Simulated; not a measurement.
# BiH3Pb: from a guess to a relaxed structure

The task: take a trial cell of BiH3Pb to zero force and stress.

Program: an electronic-structure code. Level of theory: DFT PBE, scalar-relativistic, plane waves, PAW. These are calculated values, not measurements.

### 1 The system as given

The structure is cubic, space group Pm-3m (No. 221). The conventional cell has a = 4.422 Å, b = 4.422 Å, c = 4.422 Å, α = 90.00°, β = 90.00°, γ = 90.00°. Bi (site symmetry m-3m) has 6 H at 2.21 Å as nearest neighbours. H (site symmetry 4/mmm) has 2 Bi at 2.21 Å and 4 Pb at 3.13 Å as nearest neighbours. Around Pb (site symmetry m-3m) lie 12 H at 3.13 Å.

As a file:

```cif
data_structure
_symmetry_space_group_name_H-M 'P 1'
_symmetry_Int_Tables_number 1
_cell_length_a 4.4219
_cell_length_b 4.4219
_cell_length_c 4.4219
_cell_angle_alpha 90.000
_cell_angle_beta 90.000
_cell_angle_gamma 90.000
_cell_volume 86.46
loop_
_atom_site_label
_atom_site_type_symbol
_atom_site_fract_x
_atom_site_fract_y
_atom_site_fract_z
_atom_site_occupancy
Bi1 Bi 0.50000 0.50000 0.50000 1
H1 H 0.50000 0.00000 0.50000 1
H2 H 0.50000 0.50000 0.00000 1
H3 H 0.00000 0.50000 0.50000 1
Pb1 Pb 0.00000 0.00000 0.00000 1
```

Recipe of the guess: species swapped into a database cell of CsHgBr3 (Pm-3m, No. 221), with Pb on the Cs sites, Bi on the Hg sites and H on the Br sites. The dimensions are guesses.

### 2 Probe: one point on a coarse mesh

File input.yaml:

```yaml
crystal:
  lattice:
    - [4.42191929, 0.0, 0.0]
    - [0.0, 4.42191929, 0.0]
    - [0.0, 0.0, 4.42191929]
  atoms:
    - { symbol: Bi, position: [0.5, 0.5, 0.5] }
    - { symbol: H, position: [0.5, 0.0, 0.5] }
    - { symbol: H, position: [0.5, 0.5, 0.0] }
    - { symbol: H, position: [0.0, 0.5, 0.5] }
    - { symbol: Pb, position: [0.0, 0.0, 0.0] }
basis:
  ecutwfc: 420
kpoints:
  mp_grid: { grid: [4, 4, 4] }
hamiltonian:
  xc: pbe
scf:
  occupations: { method: gaussian, width: 0.1 }
  lower_state_search: "off"
output:
  forces: true
  stress: true
  eigenvalues: true
```

Command:

```
$ dft run input.yaml --threads 1 --pin off --max-ram 2048MiB --backend cpu --events-out ev --progress --plain --runs-dir out
```

Standard output, shortened:

```text
Warning: RAYON_NUM_THREADS=1 ignored (pool sized by the plan → 1); use --threads N
[...]
Pseudopotentials: kind: paw
Pseudopotential: Bi, paw, valence charge 15, recommended cutoff 420 eV (normal), Bi.paw
Pseudopotential: H, paw, valence charge 1, recommended cutoff 420 eV (normal), H.paw
Pseudopotential: Pb, paw, valence charge 14, recommended cutoff 420 eV (normal), Pb.paw
Functional definition: PBE
[...]
Crystal: 5 atoms, lattice volume = 86.463 Å³
Basis set: ecut = 420 eV, 1743 PW (Γ), exchange–correlation on 60×60×60 points (8 copies of the dense FFT grid, shifted against one another)
Bands: 21, of which v1, the nominal top of the filled ones, is band 16 counted from 1 (15 counted from 0)
Symmetry: 48 space group operations
Space group: Pm-3m (ITA 221), of the structure as read, at distance tolerance 4.4e-5 Å
k-points: 10 of 64
[...]
SCF iter   1: F=—  HF=-24347.437252 eV  |F-HF|=—  |Δ(HF+E_count)|=         —  Δρ=5.20e-3  dr2=2.34e-2  ethr=1.77e-3  ⟨swp⟩=6.7  Hψ=1067  notcnv=0
[...]
SCF iter   7: F=-24347.428443 eV  HF=-24347.428443 eV  |F-HF|=1.56e-8  |Δ(HF+E_count)|=   1.12e-7  Δρ=5.59e-6  dr2=3.03e-8  ethr=3.13e-10  ⟨swp⟩=5.9  Hψ=999  notcnv=0
[...]
SCF converged after 7 iterations
Free energy (F): -24347.428443 eV
[...]
E sigma→0 (E₀):  -24347.421375 eV
Entropy (-TS):   -0.014136 eV (-2.827 meV/atom)
Fermi energy:    7.692949 eV
[...]
--- Forces (eV/Å), atoms counted from 1 ---
  atom   1  Bi     0.00000000    -0.00000000    -0.00000000
  atom   2  H     -0.00000000     0.00000000     0.00000000
  atom   3  H     -0.00000000    -0.00000000     0.00000000
  atom   4  H      0.00000000    -0.00000000     0.00000000
  atom   5  Pb    -0.00000000    -0.00000000    -0.00000000
[...]
--- Stress (GPa, compression-positive) ---
       -1.522184       0.000000       0.000000
       -0.000000      -1.522184       0.000000
        0.000000       0.000000      -1.522184
  P = ⅓ Tr σ = -1.5222 GPa (-15.222 kbar)
--- Band table (eV; the first three rows and the last of 10) ---
  k-point 0: bands = ["-15.0960", "-15.0960", "-15.0552", "-15.0552", "-15.0552", "-9.7495", "-9.7495", "-9.7265", "-9.7265", "-9.7265", "-4.6277", "-0.1571", "5.3157", "5.3157", "6.2609", "6.2609", "6.2609", "9.0924", "11.2587", "11.2587", "11.2587"]
[...]
```

Run time: 1.6 s. Hardware: 1 thread of Arm Neoverse V1, shared host; peak memory 0.32 GiB.

Read-out: pressure -1.5 GPa, largest force 0.00 eV/Å, gap on this mesh none (metal). The coarse relaxation is skipped.

### 3 Final relaxation

input.yaml, as its differences from that of step 2:

```diff
@@ -14,3 +14,3 @@
 kpoints:
-  mp_grid: { grid: [4, 4, 4] }
+  mp_grid: { grid: [8, 8, 8] }
 hamiltonian:
@@ -19,3 +19,2 @@
   occupations: { method: gaussian, width: 0.1 }
-  lower_state_search: "off"
 output:
@@ -24 +23,6 @@
   eigenvalues: true
+relax:
+  adjacent_minimum: "off"
+  f_tol: 0.01
+  max_steps: 80
+  cell: { stress_tol: 0.05 }
```

Command:

```
$ dft run input.yaml --threads 1 --pin off --max-ram 2048MiB --backend cpu --events-out ev --progress --plain --runs-dir out
```

Standard output:

```text
Warning: RAYON_NUM_THREADS=1 ignored (pool sized by the plan → 1); use --threads N
Engine: dft, aarch64-unknown-linux-gnu
Pseudopotentials: kind: paw
Pseudopotential: Bi, paw, valence charge 15, recommended cutoff 420 eV (normal), Bi.paw
Pseudopotential: H, paw, valence charge 1, recommended cutoff 420 eV (normal), H.paw
Pseudopotential: Pb, paw, valence charge 14, recommended cutoff 420 eV (normal), Pb.paw
Functional definition: PBE
  parameter kappa = 0.804
  parameter beta = 0.06672455060314922
  exchange = pbe_x(kappa = kappa, mu = beta*pi^2/3)
  correlation = pbe_c(beta = beta)
Crystal: 5 atoms, lattice volume = 86.463 Å³
Basis set: ecut = 420 eV, 1743 PW (Γ), exchange–correlation on 60×60×60 points (8 copies of the dense FFT grid, shifted against one another)
Bands: 21, of which v1, the nominal top of the filled ones, is band 16 counted from 1 (15 counted from 0)
Symmetry: 48 space group operations
Space group: Pm-3m (ITA 221), of the structure as read, at distance tolerance 4.4e-5 Å
k-points: 35 of 512
Non-local potential: Bi, projectors of the file, l = 0: 2, l = 1: 2, l = 2: 2, l = 3: 2
Non-local potential: H, projectors of the file, l = 0: 2, l = 1: 1
Non-local potential: Pb, projectors of the file, l = 0: 2, l = 1: 2, l = 2: 2, l = 3: 2
PAW form: soft (Blöchl's): semilocal exchange-correlation on the pseudo side does not see the compensation charge
PAW one-centre angular grid: Bi, 590 points (default); XC on 64 Gauss nodes
PAW one-centre angular grid: H, 110 points (default); XC on 64 Gauss nodes
PAW one-centre angular grid: Pb, 590 points (default); XC on 64 Gauss nodes
Initial density: superposition of atomic densities (neutral atoms: chi_scale 0, normalization atom), corrected by the library's trained network
Initial wavefunctions: pseudopotential atomic-orbital guess
Functional: x = pbe(κ = 0.804, μ = 0.2195149727645171), c = pbe(β = 0.06672455060314922)
SCF iter   1: F=—  HF=-24347.312755 eV  |F-HF|=—  |Δ(HF+E_count)|=         —  Δρ=5.92e-3  dr2=2.88e-2  ethr=1.77e-3  ⟨swp⟩=6.3  Hψ=3717  notcnv=0
preconditioner: auto → Kerker (q_TF=auto, 2.312 Å⁻¹)  [metal: Δε(μ)=0.042 eV  Ē_g=13.644 eV  σ=0.100 eV  W_gap=0.23  n_scr=18 (ndim 8)  ℏωp=18.7 eV  f_vac=0.000  D(μ)=2.06/eV (n_scr^D=18)]
SCF iter   2: F=—  HF=-24347.304610 eV  |F-HF|=—  |Δ(HF+E_count)|=   8.15e-3  Δρ=2.82e-3  dr2=7.02e-3  ethr=8.99e-5  ⟨swp⟩=1.0  Hψ=1017  notcnv=0
SCF iter   3: F=—  HF=-24347.302644 eV  |F-HF|=—  |Δ(HF+E_count)|=   1.97e-3  Δρ=4.75e-4  dr2=1.52e-4  ethr=2.19e-5  ⟨swp⟩=2.1  Hψ=875  notcnv=0
SCF iter   4: F=—  HF=-24347.302654 eV  |F-HF|=—  |Δ(HF+E_count)|=   1.05e-5  Δρ=2.31e-4  dr2=2.65e-5  ethr=4.74e-7  ⟨swp⟩=2.4  Hψ=1266  notcnv=0
SCF iter   5: F=—  HF=-24347.302668 eV  |F-HF|=—  |Δ(HF+E_count)|=   1.39e-5  Δρ=4.80e-5  dr2=1.33e-6  ethr=8.28e-8  ⟨swp⟩=2.0  Hψ=1295  notcnv=0
SCF iter   6: F=—  HF=-24347.302668 eV  |F-HF|=—  |Δ(HF+E_count)|=   1.80e-8  Δρ=1.70e-5  dr2=1.97e-7  ethr=4.16e-9  ⟨swp⟩=2.7  Hψ=1398  notcnv=0
SCF iter   7: F=-24347.302668 eV  HF=-24347.302668 eV  |F-HF|=3.53e-10  |Δ(HF+E_count)|=   3.92e-8  Δρ=2.97e-6  dr2=1.15e-8  ethr=3.13e-10  ⟨swp⟩=7.5  Hψ=3404  notcnv=0
SCF 1 converged in 7 iterations: F = -24347.302668 eV  dr2 = 1.15e-8
relax step   1: F+E_penalty+E_count = -24347.30266839 eV  Δ(F+E_penalty+E_count) = +0.000e0 eV  max|allowed force component| = 4.045e-29 eV/Å  Δτ_max = 0.0000 Å  P = -1.849 GPa  Ω = 86.463 Å³  (7 SCF iters, dr2 threshold 1.00e-7 eV, accepted)
Crystal: 5 atoms, lattice volume = 80.714 Å³
Basis set: ecut = 420 eV, 1575 PW (Γ), exchange–correlation on 60×60×60 points (8 copies of the dense FFT grid, shifted against one another)
Initial density: handed on by an earlier stage of this run
Initial wavefunctions: those handed on with the density
iter 1 solved again at ethr=2.33e-5 eV; its pass at ethr=3.10e-3 eV (dr2=7.47e-3 eV) is discarded
SCF iter   1: F=—  HF=-24347.331641 eV  |F-HF|=—  |Δ(HF+E_count)|=         —  Δρ=2.63e-3  dr2=7.50e-3  ethr=2.33e-5  ⟨swp⟩=2.0  Hψ=4462  notcnv=0
preconditioner: auto → Kerker (q_TF=auto, 2.338 Å⁻¹)  [metal: Δε(μ)=0.072 eV  Ē_g=17.589 eV  σ=0.100 eV  W_gap=0.35  n_scr=18 (ndim 8)  ℏωp=23.4 eV  f_vac=0.000  D(μ)=1.73/eV (n_scr^D=6)]
SCF iter   2: F=—  HF=-24347.330079 eV  |F-HF|=—  |Δ(HF+E_count)|=   1.56e-3  Δρ=1.35e-3  dr2=2.33e-3  ethr=2.33e-5  ⟨swp⟩=1.0  Hψ=736  notcnv=0
SCF iter   3: F=—  HF=-24347.329487 eV  |F-HF|=—  |Δ(HF+E_count)|=   5.92e-4  Δρ=2.13e-4  dr2=3.42e-5  ethr=7.27e-6  ⟨swp⟩=2.0  Hψ=844  notcnv=0
SCF iter   4: F=—  HF=-24347.329442 eV  |F-HF|=—  |Δ(HF+E_count)|=   4.58e-5  Δρ=3.55e-5  dr2=1.60e-6  ethr=1.07e-7  ⟨swp⟩=2.0  Hψ=942  notcnv=0
SCF iter   5: F=-24347.329442 eV  HF=-24347.329442 eV  |F-HF|=4.86e-8  |Δ(HF+E_count)|=   7.98e-7  Δρ=1.25e-5  dr2=1.52e-7  ethr=1.56e-9  ⟨swp⟩=7.4  Hψ=3800  notcnv=0
SCF 2 converged in 5 iterations: F = -24347.329442 eV  dr2 = 1.52e-7
relax step   2: F+E_penalty+E_count = -24347.32944241 eV  Δ(F+E_penalty+E_count) = -2.677e-2 eV  max|allowed force component| = 1.209e-28 eV/Å  Δτ_max = 0.0000 Å  P = +0.741 GPa  Ω = 80.714 Å³  energy of the carried Pulay correction = +3.166e-3 eV  (5 SCF iters, dr2 threshold 5.00e-7 eV, accepted)
Crystal: 5 atoms, lattice volume = 82.280 Å³
iter 1 solved again at ethr=2.12e-6 eV; its pass at ethr=3.10e-3 eV (dr2=6.77e-4 eV) is discarded
SCF iter   1: F=—  HF=-24347.331881 eV  |F-HF|=—  |Δ(HF+E_count)|=         —  Δρ=7.94e-4  dr2=6.94e-4  ethr=2.12e-6  ⟨swp⟩=2.0  Hψ=4385  notcnv=0
preconditioner: auto → Kerker (q_TF=auto, 2.331 Å⁻¹)  [metal: Δε(μ)=0.076 eV  Ē_g=17.543 eV  σ=0.100 eV  W_gap=0.38  n_scr=18 (ndim 8)  ℏωp=23.2 eV  f_vac=0.000  D(μ)=1.93/eV (n_scr^D=18)]
SCF iter   2: F=—  HF=-24347.331737 eV  |F-HF|=—  |Δ(HF+E_count)|=   1.44e-4  Δρ=4.03e-4  dr2=2.08e-4  ethr=2.12e-6  ⟨swp⟩=1.0  Hψ=735  notcnv=0
SCF iter   3: F=—  HF=-24347.331628 eV  |F-HF|=—  |Δ(HF+E_count)|=   1.10e-4  Δρ=6.24e-5  dr2=2.80e-6  ethr=6.49e-7  ⟨swp⟩=2.0  Hψ=847  notcnv=0
SCF iter   4: F=-24347.331629 eV  HF=-24347.331629 eV  |F-HF|=4.94e-8  |Δ(HF+E_count)|=   1.19e-6  Δρ=1.00e-5  dr2=1.15e-7  ethr=1.56e-9  ⟨swp⟩=7.4  Hψ=3797  notcnv=0
SCF 3 converged in 4 iterations: F = -24347.331629 eV  dr2 = 1.15e-7
relax step   3: F+E_penalty+E_count = -24347.33162879 eV  Δ(F+E_penalty+E_count) = -2.186e-3 eV  max|allowed force component| = 1.354e-28 eV/Å  Δτ_max = 0.0000 Å  P = -0.095 GPa  Ω = 82.280 Å³  energy of the carried Pulay correction = +2.283e-3 eV  (4 SCF iters, dr2 threshold 5.00e-7 eV, accepted)
Crystal: 5 atoms, lattice volume = 82.098 Å³
iter 1 solved again at ethr=3.21e-8 eV; its pass at ethr=3.10e-3 eV (dr2=1.03e-5 eV) is discarded
SCF iter   1: F=—  HF=-24347.331833 eV  |F-HF|=—  |Δ(HF+E_count)|=         —  Δρ=8.61e-5  dr2=7.86e-6  ethr=3.21e-8  ⟨swp⟩=3.0  Hψ=4257  notcnv=0
preconditioner: auto → Kerker (q_TF=auto, 2.332 Å⁻¹)  [metal: Δε(μ)=0.074 eV  Ē_g=17.545 eV  σ=0.100 eV  W_gap=0.37  n_scr=18 (ndim 8)  ℏωp=23.2 eV  f_vac=0.000  D(μ)=1.87/eV (n_scr^D=6)]
SCF iter   2: F=—  HF=-24347.331787 eV  |F-HF|=—  |Δ(HF+E_count)|=   4.63e-5  Δρ=4.25e-5  dr2=2.19e-6  ethr=2.46e-8  ⟨swp⟩=1.0  Hψ=736  notcnv=0
SCF iter   3: F=-24347.331786 eV  HF=-24347.331786 eV  |F-HF|=2.67e-9  |Δ(HF+E_count)|=   5.87e-7  Δρ=5.35e-6  dr2=2.26e-8  ethr=7.09e-11  ⟨swp⟩=5.6  Hψ=3736  notcnv=0
SCF 4 converged in 3 iterations: F = -24347.331786 eV  dr2 = 2.26e-8
relax step   4: F+E_penalty+E_count = -24347.33178639 eV  Δ(F+E_penalty+E_count) = -1.576e-4 eV  max|allowed force component| = 1.210e-28 eV/Å  Δτ_max = 0.0000 Å  P = -0.004 GPa  Ω = 82.098 Å³  energy of the carried Pulay correction = +2.384e-3 eV  (3 SCF iters, dr2 threshold 2.27e-8 eV, accepted)
Initial wavefunctions: pseudopotential atomic-orbital guess (no wavefunctions were taken with the density)
iter 1 solved again at ethr=2.38e-7 eV; its pass at ethr=3.10e-3 eV (dr2=7.60e-5 eV) is discarded
SCF iter   1: F=—  HF=-24347.329573 eV  |F-HF|=—  |Δ(HF+E_count)|=         —  Δρ=1.16e-4  dr2=1.57e-6  ethr=2.38e-7  ⟨swp⟩=3.4  Hψ=5832  notcnv=0
preconditioner: auto → Kerker (q_TF=auto, 2.332 Å⁻¹)  [metal: Δε(μ)=0.074 eV  Ē_g=17.546 eV  σ=0.100 eV  W_gap=0.37  n_scr=18 (ndim 8)  ℏωp=23.2 eV  f_vac=0.000  D(μ)=1.87/eV (n_scr^D=6)]
SCF iter   2: F=—  HF=-24347.329542 eV  |F-HF|=—  |Δ(HF+E_count)|=   3.12e-5  Δρ=6.10e-5  dr2=3.94e-7  ethr=4.92e-9  ⟨swp⟩=2.5  Hψ=1296  notcnv=0
SCF iter   3: F=—  HF=-24347.329543 eV  |F-HF|=—  |Δ(HF+E_count)|=   1.88e-6  Δρ=5.36e-6  dr2=5.28e-9  ethr=1.23e-9  ⟨swp⟩=2.9  Hψ=1320  notcnv=0
SCF iter   4: F=—  HF=-24347.329543 eV  |F-HF|=—  |Δ(HF+E_count)|=   1.60e-8  Δρ=3.37e-7  dr2=1.86e-10  ethr=1.65e-11  ⟨swp⟩=2.0  Hψ=999  notcnv=0
SCF iter   5: F=-24347.329543 eV  HF=-24347.329543 eV  |F-HF|=3.64e-12  |Δ(HF+E_count)|=  9.46e-11  Δρ=1.23e-7  dr2=7.19e-12  ethr=1.00e-12  ⟨swp⟩=6.2  Hψ=3299  notcnv=0
SCF 5 converged in 5 iterations: F = -24347.329543 eV  dr2 = 7.19e-12
relax step   5: F+E_penalty+E_count = -24347.32954349 eV  Δ(F+E_penalty+E_count) = +2.243e-3 eV  max|allowed force component| = 2.729e-29 eV/Å  Δτ_max = 0.0000 Å  P = -0.017 GPa  Ω = 82.098 Å³  stress off target by 1.70e-2 GPa  SCF on the basis re-selected at this cell (its energy is not comparable with the rows above)  (5 SCF iters)
basis re-selected at this cell: Δ(F+E_penalty+E_count) = +2.243e-3 eV, ΔP = -0.013 GPa vs the last step (what re-selecting the basis moved, of the pressure what is left beyond the Pulay correction that the steps carried, after the strain that the cell walked since its last selection, with what the two solves' SCF thresholds leave and, on support functions, any second-order correction that the steps lacked; it is no measure of the basis error at this ecutwfc). This SCF's stress stands 1.70e-2 GPa from its target on what of the cell is left free (relax.cell.stress_tol is 5.00e-2 GPa) and its largest allowed force component is 2.73e-29 eV/Å (relax.f_tol is 1.00e-2 eV/Å): within both
SCF converged after 5 iterations
Free energy (F): -24347.329543 eV
Harris-Foulkes:  -24347.329543 eV  (|F-HF|=3.64e-12)
Internal energy: -24347.320170 eV  (E = F + TS)
E sigma→0 (E₀):  -24347.324857 eV
Entropy (-TS):   -0.009374 eV (-1.875 meV/atom)
Fermi energy:    8.693529 eV
--- Per-component energies (eV) ---
  E_band       = -199.736209
  E_kinetic    = 626.115446
  E_local      = -2729.074945  (includes V_loc(G=0)·N_el)
  E_nonlocal   = 914.707064
  E_hartree    = 959.031749
  E_xc         = -397.027686
  E_vxc        = -308.907659  (∫ρ·V_xc dr)
  E_paw        = -21069.081981  (= ΣΔE_a)
  E_vpaw       = -620.635869  (= ΣTr[D̂ρ^β])
  E_aug_tail   = -0.003716  (compensation charges beyond the density's cutoff)
  E_ewald      = -2651.986100
  E_smearing   = -0.009374  (= −TS)
  E_closure    = 0.000000  (closes the sum)
  Σ components = -24347.329543   (vs F -24347.329543, Δ=0.00e0)
--- Forces (eV/Å), atoms counted from 1 ---
  atom   1  Bi     0.00000000     0.00000000     0.00000000
  atom   2  H      0.00000000    -0.00000000     0.00000000
  atom   3  H     -0.00000000    -0.00000000     0.00000000
  atom   4  H     -0.00000000     0.00000000    -0.00000000
  atom   5  Pb    -0.00000000     0.00000000    -0.00000000
  max |Σ_I F_I| component: 3.18e-29 eV/Å
--- Stress (GPa, compression-positive) ---
       -0.016997      -0.000000       0.000000
       -0.000000      -0.016997      -0.000000
        0.000000      -0.000000      -0.016997
  P = ⅓ Tr σ = -0.0170 GPa (-0.170 kbar)
--- Band table (eV; the first three rows and the last of 35) ---
  k-point 0: bands = ["-14.4725", "-14.4725", "-14.4179", "-14.4179", "-14.4179", "-9.0928", "-9.0928", "-9.0639", "-9.0639", "-9.0639", "-4.2853", "0.5578", "5.8465", "5.8465", "6.8007", "6.8007", "6.8007", "10.0913", "12.1483", "12.1483", "12.1483"]
  k-point 1: bands = ["-14.4724", "-14.4676", "-14.4186", "-14.4186", "-14.4178", "-9.0926", "-9.0884", "-9.0656", "-9.0656", "-9.0639", "-4.1878", "0.4276", "4.8791", "5.8677", "6.9270", "6.9270", "8.1041", "9.2994", "11.8601", "11.8601", "12.7341"]
  k-point 2: bands = ["-14.4722", "-14.4556", "-14.4200", "-14.4200", "-14.4176", "-9.0920", "-9.0779", "-9.0695", "-9.0695", "-9.0640", "-3.9144", "0.0047", "4.1297", "5.9209", "7.2916", "7.2916", "8.0126", "9.8523", "11.1070", "11.1070", "13.5386"]
  k-point 34: bands = ["-14.4267", "-14.4267", "-14.4267", "-14.4204", "-14.4204", "-9.0886", "-9.0886", "-9.0886", "-9.0442", "-9.0442", "-1.9969", "0.5046", "2.8210", "2.8210", "2.8210", "7.0357", "7.0357", "7.0357", "15.5041", "15.5041", "15.5041"]
--- Relaxed structure (4 steps of the walk, 4 accepted, 1 SCFs on fresh bases) ---
  F+E_penalty+E_count = -24347.32954349 eV   max|allowed force component| = 2.729e-29 eV/Å   (the final SCF, on the basis selected at the relaxed cell)
  cell:  # Å, volume = 82.0984 Å³
    - [4.346218265772273, -6.419766481290789e-35, 8.9876730738071e-34]
    - [1.925929944387236e-34, 4.346218265772273, 1.2839532962581572e-34]
    - [8.9876730738071e-34, 1.2839532962581572e-34, 4.346218265772273]
  atoms:
    - { symbol: Bi, position: [0.49999999999999994, 0.49999999999999994, 0.49999999999999994] }
    - { symbol: H, position: [0.49999999999999994, 2.155023702773457e-37, 0.49999999999999994] }
    - { symbol: H, position: [0.49999999999999994, 0.49999999999999994, 1.134223000067187e-37] }
    - { symbol: H, position: [1.088854079775982e-36, 0.49999999999999994, 0.49999999999999994] }
    - { symbol: Pb, position: [-4.355416320424321e-36, -1.0321429300007269e-36, -1.0208007000999453e-36] }
```

Run time: 20 s. Hardware: 1 thread of Arm Neoverse V1, shared host; peak memory 0.38 GiB.

Relaxation path:

```
step  E - E(step 1) (eV/cell)  largest force component (eV/Å)  pressure (GPa)  volume (Å³)
   1                   0.0000                          0.0000           -1.85        86.46
   2                  -0.0268                          0.0000            0.74        80.71
   3                  -0.0290                          0.0000           -0.10        82.28
   4                  -0.0291                          0.0000            0.00        82.10
   5                  -0.0269                          0.0000           -0.02        82.10
```

Step 1 is the start. Step 5 repeats the geometry before it on a plane-wave basis chosen anew for that cell, so its energy need not be comparable with the rows above.

|  | before | after | change |
| --- | --- | --- | --- |
| a (Å) | 4.422 | 4.346 | -1.7 % |
| b (Å) | 4.422 | 4.346 | -1.7 % |
| c (Å) | 4.422 | 4.346 | -1.7 % |
| volume (Å³/atom) | 17.29 | 16.42 | -5.0 % |
| shortest distance (Å) | 2.211 | 2.173 | -1.7 % |
| space group (0.01 Å) | Pm-3m | Pm-3m | same |

Forces and stress were held to the start's 48 operations: a distortion of lower symmetry was not tested.

### 4 Changed: dr2_threshold 1.0e-05

input.yaml, as its differences from that of step 3:

```diff
@@ -19,6 +19,7 @@
   occupations: { method: gaussian, width: 0.1 }
+  convergence: { dr2_threshold: 1.0e-05 }
 output:
   forces: true
+  eigenvalues: true
   stress: true
-  eigenvalues: true
 relax:
```

Command:

```
$ dft run input.yaml --threads 1 --pin off --max-ram 2048MiB --backend cpu --events-out ev --progress --plain --runs-dir out
```

Standard output, shortened:

```text
Warning: scf.convergence.dr2_threshold = 1e-5 eV is looser than this run's default, which is 1e-7 eV or tighter. The error in the forces grows as the threshold's square root, so leave the key out unless less accurate forces are enough
Warning: relax.cell: scf.convergence.dr2_threshold = 1e-5 eV is looser than the 5e-10 eV advised for a relaxation that steers and ends on the stress (1e-10 eV for each atom of the cell: 5). What an SCF threshold leaves in a stress goes as its square root, and in the free energy as the [...]
Warning: RAYON_NUM_THREADS=1 ignored (pool sized by the plan → 1); use --threads N
[...]
Pseudopotentials: kind: paw
Pseudopotential: Bi, paw, valence charge 15, recommended cutoff 420 eV (normal), Bi.paw
Pseudopotential: H, paw, valence charge 1, recommended cutoff 420 eV (normal), H.paw
Pseudopotential: Pb, paw, valence charge 14, recommended cutoff 420 eV (normal), Pb.paw
Functional definition: PBE
[...]
Crystal: 5 atoms, lattice volume = 86.463 Å³
Basis set: ecut = 420 eV, 1743 PW (Γ), exchange–correlation on 60×60×60 points (8 copies of the dense FFT grid, shifted against one another)
[...]
  atom   2  H     -0.00000000    -0.00000000     0.00000000
  atom   3  H     -0.00000000    -0.00000000     0.00000000
  atom   4  H     -0.00000000     0.00000000    -0.00000000
  atom   5  Pb    -0.00000000     0.00000000    -0.00000000
[...]
--- Stress (GPa, compression-positive) ---
       -0.016023      -0.000000      -0.000000
       -0.000000      -0.016023       0.000000
       -0.000000       0.000000      -0.016023
  P = ⅓ Tr σ = -0.0160 GPa (-0.160 kbar)
--- Band table (eV; the first three rows and the last of 35) ---
[... band rows left out ...]
[...]
--- Relaxed structure (4 steps of the walk, 4 accepted, 1 SCFs on fresh bases) ---
  F+E_penalty+E_count = -24347.32954391 eV   max|allowed force component| = 2.067e-29 eV/Å   (the final SCF, on the basis selected at the relaxed cell)
  cell:  # Å, volume = 82.0975 Å³
    - [4.346203142681832, -2.8251987960242965e-33, 7.703719777548943e-34]
    - [-2.3116174775210338e-33, 4.346203142681832, -9.62964972193618e-35]
    - [2.5679065925163143e-34, -3.2098832406453924e-35, 4.346203142681832]
  atoms:
    - { symbol: Bi, position: [0.5, 0.5, 0.5] }
    - { symbol: H, position: [0.5, 1.2476453015998551e-37, 0.5] }
    - { symbol: H, position: [0.5, 0.5, 1.134223000040673e-37] }
    - { symbol: H, position: [8.257143441202745e-36, 0.5, 0.5] }
    - { symbol: Pb, position: [-2.2593722162844866e-35, 4.775078830660654e-36, -1.0208007001157903e-36] }
```

Wall time 19 s (1 thread of Arm Neoverse V1, shared host); peak memory 0.37 GiB.

| run | ending | energy change | pressure (GPa) | gap (eV) | force (eV/Å) | cycles | time |
| --- | --- | --- | --- | --- | --- | --- | --- |
| step 3 | converged | 0 | 0.0 | 0.00 | 0.00 | - | 20 s |
| variant | converged | 0.0 meV/atom | 0.0 | 0.00 | 0.00 | - | 19 s |

With the changed convergence setting the energy agrees within 0.5 meV/atom.

(Continued in part 2 of 2.)
